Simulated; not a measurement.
**FeO (quintet): geometry and frequencies at several levels**

The task, for FeO (quintet): geometry and frequencies at several levels. Spin multiplicity 5.

Program: an electronic-structure code. Level of theory: the levels named in each step. These are calculated values, not measurements.

## (1) The system as given

Bond lengths: O1–Fe2 1.601 Å.

Coordinates:

```xyz
2

O     0.0000    0.0000    0.0000
Fe    0.0000    0.0000    1.6010
```

## (2) A rough first relaxation, PBE-D4/def2-SVP

File input.yaml:

```yaml
crystal:
  periodic: [false, false, false]
  atoms:
    - { symbol: O, position_ang: [0.0, 0.0, 0.0] }
    - { symbol: Fe, position_ang: [0.0, 0.0, 1.60103] }
magnetization:
  spin_polarized: true
  initial_magnetization: 4
basis:
  gaussian: { orbitals: def2-SVP }
hamiltonian:
  xc: pbe
  dispersion: d4
relax:
  f_tol: 0.03
  max_steps: 200
```

Run with:

```
> dft run input.yaml --threads 2 --pin off --max-ram 5120MiB --backend cpu --events-out ev --progress --plain --runs-dir out
```

Further steps of the session: Relaxation, PBE0-D4/def2-TZVPP; Frequencies, PBE0-D4/def2-TZVPP; Relaxation, PBE-D4/def2-TZVPP; Frequencies, PBE-D4/def2-TZVPP; Relaxation, r2SCAN-D4/def2-TZVPP; Frequencies, r2SCAN-D4/def2-TZVPP; Relaxation, B3LYP-D4/def2-TZVPP; Frequencies, B3LYP-D4/def2-TZVPP; Relaxation, B2PLYP/def2-TZVPP.

Before running it: what results should come out? Wanted: O1–Fe2 at B2PLYP/def2-TZVPP; frequencies at B3LYP-D4/def2-TZVPP.

**Answer**, as computed:

```
                          quantity     value
       O1–Fe2 at B2PLYP/def2-TZVPP   1.550 Å
frequencies at B3LYP-D4/def2-TZVPP  908 cm⁻¹
```

What this shows: The O–Fe distance spreads over 0.058 Å, from B2PLYP/def2-TZVPP (shortest) to B3LYP-D4/def2-TZVPP. The geometry at B2PLYP/def2-TZVPP gives a rotational constant B of 16921 MHz for the commonest isotopes; measured is 15493.6 MHz (quoted in “Constraints on metal oxide and metal hydroxide abundances in the winds of AGB stars - Potential detection of FeO in R Dor”, 2018, arxiv:1801.09302), a miss of +9.2 %. So large a miss can be the level of theory's own, or it may mean another phase, state or a wrong row. The misses by level: PBE0-D4/def2-TZVPP +2.6 % (66 s); PBE-D4/def2-TZVPP +2.1 % (77 s); r2SCAN-D4/def2-TZVPP +3.8 % (1.7 min); B3LYP-D4/def2-TZVPP +1.4 % (62 s); B2PLYP/def2-TZVPP +9.2 % (3.1 min). A measured dipole moment of FeO is 4.7 D (Liu, Meijer, Perez-Rios, Phys. Chem. Chem. Phys. 22 (2020) 24191); the calculated 7.24 D misses it by +54.1 %. That is B2PLYP/def2-TZVPP. No mode is imaginary, so the geometry is a minimum. A measured frequency of FeO is 873.2 cm⁻¹ (6.5 K; molecule matrix; “Separate silicate and carbonaceous solids formed from mixed atomic and molecular species diffusing in neon ice”, 2020, arxiv:2002.10728); the calculated 908 cm⁻¹ misses it by +4.0 %. 2 values of this kind are on record (873.08 to 873.2 cm⁻¹); this one was drawn at random. The calculated value is harmonic. <S²> exceeds the pure value by up to 0.18: some mean fields break spin symmetry, which blurs their results.

**Sources of the measured values.**

“Constraints on metal oxide and metal hydroxide abundances in the winds of AGB stars - Potential detection of FeO in R Dor”, 2018, arxiv:1801.09302 quotes, for the gas of FeO: rotational constant 15493.6 MHz.

Liu, Meijer, Perez-Rios, Phys. Chem. Chem. Phys. 22 (2020) 24191 reports, for the gas of FeO: dipole moment 4.7 D.

“Separate silicate and carbonaceous solids formed from mixed atomic and molecular species diffusing in neon ice”, 2020, arxiv:2002.10728 reports, for molecules in a matrix of FeO at 6.5 K: vibrational band 873.2 cm⁻¹.

Timing: 8 of the runs behind this (inputs of 2 atoms) took 45 s to 2.1 min of wall time each (median 76 s), on 2 threads of Intel Xeon at 2.5 GHz (Skylake/Cascade Lake). Of these: B3LYP-D4/def2-TZVPP relaxation, 45 s; B3LYP-D4/def2-TZVPP vibrational analysis, 47 s; PBE-D4/def2-TZVPP vibrational analysis, 74 s; r2SCAN-D4/def2-TZVPP relaxation, 78 s; PBE-D4/def2-TZVPP relaxation, 2.1 min; PBE0-D4/def2-TZVPP vibrational analysis, 2.1 min. Each time covers all that its run computed. The hosts were shared with other jobs. The program was a development build.
